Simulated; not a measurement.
I need a projected density of states of BaTiO3, space group R3m. Use the Python package of the program (0.2.0). Settings: LDA, PAW, cutoff 422 eV, 6×6×6 k-points, fixed occupations.

```yaml
crystal:
  lattice:
    - [2.82737, 1.63238, 2.31839]
    - [-2.82737, 1.63238, 2.31839]
    - [0.00000, -3.26476, 2.31839]
  atoms:
    - { symbol: Ba, position: [0.00000, 0.00000, 0.00000] }
    - { symbol: Ti, position: [0.48450, 0.48450, 0.48450] }
    - { symbol: O, position: [0.50860, 0.50860, 0.01750] }
    - { symbol: O, position: [0.01750, 0.50860, 0.50860] }
    - { symbol: O, position: [0.50860, 0.01750, 0.50860] }
```

`run_pdos.py`
```python
"""Projected density of states of BaTiO3."""

import warnings

import dft as az
import numpy as np

KGRID = (6, 6, 6)
XC = "LDA"
EXTRA_BANDS = 16


def main() -> None:
    warnings.simplefilter("ignore", az.DeckWarning)

    xtal = (
        az.Lattice.from_parameters(5.654733, 5.654733, 6.95518, alpha=90, beta=90, gamma=120)
        .space_group(160)
        .atom("Ba", (0.0, 0.0, 0.0))
        .atom("Ti", (1 / 3, 2 / 3, 0.151167))
        .atom("O", (0.497033, 0.994067, 0.011567))
        .primitive()
    )

    job = (
        xtal.calculation()
        .kpoints(*KGRID)
        .functional(XC)
        .basis(31 * az.Ry)
        .occupations(az.OccupationsMethod.FIXED)
        .scf(extra_bands=EXTRA_BANDS)
        .density_of_states(projected=True, energy_step=0.1)
    )
    session = job.session()
    planned = session.plan(threads=1)
    result = planned.execute()
    rep = result.report

    dos = result.density_of_states()
    energy = np.asarray(dos.energies_ev) - dos.fermi_ev
    curves = {}
    for site in result.projected_density_of_states().sites:
        for shell in site.shells:
            weight = sum(np.sum(curve.g_bin_mean_per_ev, axis=0) for curve in shell.curves)
            name = f"{site.species} {shell.label}"
            curves[name] = curves.get(name, 0) + weight

    step = energy[1] - energy[0]
    windows = [(-6, -3), (-3, 0), (0, 6)]
    print("states by shell in windows of E - E_F (eV):", windows)
    for name, g in curves.items():
        print(f"{name:8s}", " ".join(f"{step * g[(energy >= a) & (energy < b)].sum():8.3f}" for a, b in windows))
    filled = (energy < 0) & (energy > -6)
    for name, g in curves.items():
        if g[filled].sum() * step > 0.5:
            print(f"centre of {name}: {np.average(energy[filled], weights=g[filled]):.2f} eV")


if __name__ == "__main__":
    main()
```

Output of `python run_pdos.py`:
```text
states by shell in windows of E - E_F (eV): [(-6, -3), (-3, 0), (0, 6)]
Ba 5S       0.014    0.014    0.006
Ba 6S       0.062    0.063    0.044
Ba 5P       0.033    0.365    0.005
Ti 3S       0.024    0.016    0.003
Ti 4S       0.151    0.020    0.016
Ti 3P       0.019    0.057    0.004
Ti 3D       0.817    1.262    5.947
O 2S        0.029    0.063    0.195
O 2P        2.914   11.721    1.361
centre of Ti 3D: -2.69 eV
centre of O 2P: -1.95 eV
```

The run is spin-unpolarised. Semilocal gaps usually lie well under measured ones. The Fermi level of a run with fixed occupations marks the highest occupied state on its mesh, not mid-gap. The empty d shell of the heavier alkali and alkaline-earth atoms, which makes much of a conduction band, may have no channel. The crystal has a gap of about 2.35 eV on the mesh; bins of finite width blur the band edges. The structure is a deposited one; some such entries were measured under pressure or heat, so a shift against it needn't be the functional's error alone. Curves are summed over the cell's atoms. Only shells that the potentials hold have channels, so projections don't add up to the total, least of all where a shell is missing (p of most metals); heights and places of peaks move with the mesh. The density of states is complete only as far up as bands were computed. A band centre counts only the states inside the window taken. The script silences the warnings on its input, which a real study should read. Wall time of the script: 7.8 s on 1 thread of Arm Neoverse V2 (shared host), peak memory 0.44 GiB.
